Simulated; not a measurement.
# No in [Rn] 5f14 7s2: an all-electron calculation

Aim: the levels, the sizes of the orbitals and the parts of the energy of neutral nobelium.

The numbers are computed with a radial shooting solver on a logarithmic mesh, Libxc functionals (non-relativistic Kohn-Sham, LDA (Slater exchange, Perdew-Wang correlation), spin-polarised, spherical densities, point nucleus), except any that are marked as measured or tabulated.

**Experimental background.**

From NIST: ionisation energy of No 6.62621 eV.

The runs below are set against these values where they give the same quantity.

### 1 Starting point

| Quantity | Value |
| --- | --- |
| element | nobelium (Z = 102) |
| charge | 0 |
| electrons | 102 |
| configuration | [Rn] 5f14 7s2 |

Outer shells as boxes (Hund's rule):

No
```
[Rn] core
5f [↑↓][↑↓][↑↓][↑↓][↑↓][↑↓][↑↓]
7s [↑↓]
```

In the logs a row gives level, spin channel, occupation and eigenvalue; Etot, Ekin, Encl (electron-nucleus), Eh (Hartree) and Exc are energies, all in hartree; err is the last residual, it the number of iterations.

### 2 The run

Settings of this run:

```text
Z 102
configuration [Rn] 5f14 7s2 6d0 7p0
relativity non-relativistic
functional lda,pw
spin polarised
nucleus point
```

Run with:

```
> python run_ks.py task.json out
```

The same process makes all the runs of this session.

What it wrote:

```text
1s      1   1.0000       -4571.31390594
2s      1   1.0000        -809.34867882
2p      1   3.0000        -785.97566758
3s      1   1.0000        -210.57363669
3p      1   3.0000        -198.82987489
3d      1   5.0000        -176.81192558
4s      1   1.0000         -55.62534920
4p      1   3.0000         -49.99823103
4d      1   5.0000         -39.42948784
4f      1   7.0000         -24.60923411
5s      1   1.0000         -11.99705647
5p      1   3.0000          -9.67318760
5d      1   5.0000          -5.52543049
5f      1   7.0000          -0.58440012
6s      1   1.0000          -1.49351254
6p      1   3.0000          -0.87377628
7s      1   1.0000          -0.12864425
6d      1   0.0000          -0.08426477
7p      1   0.0000          -0.05057396
1s      2   1.0000       -4571.31390594
2s      2   1.0000        -809.34867882
2p      2   3.0000        -785.97566758
3s      2   1.0000        -210.57363669
3p      2   3.0000        -198.82987489
3d      2   5.0000        -176.81192558
4s      2   1.0000         -55.62534920
4p      2   3.0000         -49.99823103
4d      2   5.0000         -39.42948784
4f      2   7.0000         -24.60923411
5s      2   1.0000         -11.99705647
5p      2   3.0000          -9.67318760
5d      2   5.0000          -5.52543049
5f      2   7.0000          -0.58440012
6s      2   1.0000          -1.49351254
6p      2   3.0000          -0.87377628
7s      2   1.0000          -0.12864425
6d      2   0.0000          -0.08426477
7p      2   0.0000          -0.05057396
Etot -32783.24145024229
Ekin 32775.080982124055
Encl -77838.4368371811
Eh 12785.556773470702
Exc -505.4423686559441
err 1.604697101028721e-08
it 14
```

It took 0.39 s on 1 thread of Arm Neoverse N1, shared host; peak memory 0.23 GiB.

Residual by iteration: 4.5e+00, 3.1e+00, 3.8e-01, 1.1e-01, 3.4e-02, 3.7e-02, 1.0e-03, 2.6e-04, 7.0e-05, 9.2e-06, 2.9e-06, 3.6e-08, 1.6e-08, 1.6e-08.

### 3 Shells

From the orbitals of this run (lengths in bohr):

| level | occupation | energy (eV) | <r> | outermost maximum (interpolated) | 90 % within | nodes |
| --- | --- | --- | --- | --- | --- | --- |
| 1s | 2 | -124392 | 0.01482 | 0.00984 | 0.0263 | 0 |
| 2s | 2 | -22023 | 0.06178 | 0.0531 | 0.0945 | 1 |
| 2p | 6 | -21387 | 0.05202 | 0.0410 | 0.0838 | 0 |
| 3s | 2 | -5730.0 | 0.1526 | 0.143 | 0.222 | 2 |
| 3p | 6 | -5410.4 | 0.1443 | 0.133 | 0.214 | 1 |
| 3d | 10 | -4811.3 | 0.1245 | 0.103 | 0.191 | 0 |
| 4s | 2 | -1513.6 | 0.3199 | 0.307 | 0.454 | 3 |
| 4p | 6 | -1360.5 | 0.3176 | 0.303 | 0.456 | 2 |
| 4d | 10 | -1072.9 | 0.3102 | 0.289 | 0.456 | 1 |
| 4f | 14 | -669.65 | 0.2906 | 0.240 | 0.443 | 0 |
| 5s | 2 | -326.46 | 0.6426 | 0.614 | 0.904 | 4 |
| 5p | 6 | -263.22 | 0.6640 | 0.627 | 0.942 | 3 |
| 5d | 10 | -150.35 | 0.7212 | 0.660 | 1.05 | 2 |
| 6s | 2 | -40.641 | 1.486 | 1.33 | 2.13 | 5 |
| 6p | 6 | -23.777 | 1.692 | 1.46 | 2.47 | 4 |
| 5f | 14 | -15.902 | 0.9721 | 0.757 | 1.54 | 1 |
| 7s | 2 | -3.501 | 4.493 | 3.81 | 6.62 | 6 |
| 6d | 0 | -2.293 | 3.145 | 2.14 | 5.20 | 3 |
| 7p | 0 | -1.376 | 5.968 | 4.99 | 8.90 | 5 |

Radial density 4πr²ρ:

| r (bohr) | 4πr²ρ (e/bohr) |
| --- | --- |
| 0.000492 | 2.116 |
| 0.000802 | 5.271 |
| 0.00132 | 12.80 |
| 0.00215 | 28.68 |
| 0.00350 | 57.87 |
| 0.00569 | 98.63 |
| 0.00935 | 130.3 |
| 0.0152 | 127.5 |
| 0.0248 | 135.7 |
| 0.0408 | 189.9 |
| 0.0664 | 171.6 |
| 0.108 | 191.9 |
| 0.176 | 139.1 |
| 0.289 | 141.4 |
| 0.471 | 53.27 |
| 0.768 | 47.37 |
| 1.26 | 15.95 |
| 2.05 | 4.376 |
| 3.35 | 0.7767 |
| 5.45 | 0.3397 |
| 8.95 | 0.02425 |

Electron localisation function: r (bohr), ELF and a bar.

```
 0.000492  1.00 ##############################
 0.000802  1.00 ##############################
  0.00132  1.00 ##############################
  0.00215  1.00 ##############################
  0.00350  1.00 ##############################
  0.00569  0.99 ##############################
  0.00935  0.94 ############################
   0.0152  0.56 #################
   0.0248  0.37 ###########
   0.0408  0.70 #####################
   0.0664  0.43 #############
    0.108  0.63 ###################
    0.176  0.37 ###########
    0.289  0.72 #####################
    0.471  0.26 ########
    0.768  0.65 ####################
     1.26  0.41 ############
     2.05  0.46 ##############
     3.35  0.12 ###
     5.45  0.99 ##############################
     8.95  1.00 ##############################
```

Radial Coulomb (F) and exchange (G) integrals, eV:

| integral | shells | value |
| --- | --- | --- |
| F0 | 7s, 7s | 5.468 |
| F0 | 7s, 5f | 7.114 |
| G3 | 7s, 5f | 0.203 |
| F0 | 7s, 6p | 6.873 |
| G1 | 7s, 6p | 0.411 |
| F0 | 7s, 6s | 6.943 |
| G0 | 7s, 6s | 0.229 |
| F0 | 7s, 6d | 6.209 |
| G2 | 7s, 6d | 2.048 |
| F0 | 5f, 5f | 25.528 |

X-ray form factor f at sin θ/λ (1/Å): 0.05: 100.32, 0.15: 92.13, 0.25: 82.40, 0.4: 68.67, 0.6: 55.10, 1: 38.83, 1.5: 27.75.

### 4 Summary of results

```
                        quantity                   value
                    total energy     -32783.2415 hartree
exchange-correlation share of it                  1.54 %
                            −T/E                  0.9998
          highest occupied level           7s, -3.501 eV
    most extended occupied level  7s up, <r> = 4.49 bohr
 radius at density 0.001 e/bohr³               5.35 bohr
    maxima of the radial density                       5
         ionisation energy, NIST         6.626 (exp.) eV
```

What this shows: The radial density shows 5 maxima for 7 occupied principal shells; where shells overlap, one shows as a shoulder or not at all. The ratio −T/E is 0.9998; for a non-relativistic Coulomb system it is 1 up to the kinetic part of correlation. The top level binds by 3.501 eV, 53 % of the NIST ionisation energy of 6.626 eV; the potential of a semilocal functional falls off too fast, so its top eigenvalue is too shallow. Relativity is left out here, which matters for elements this heavy.
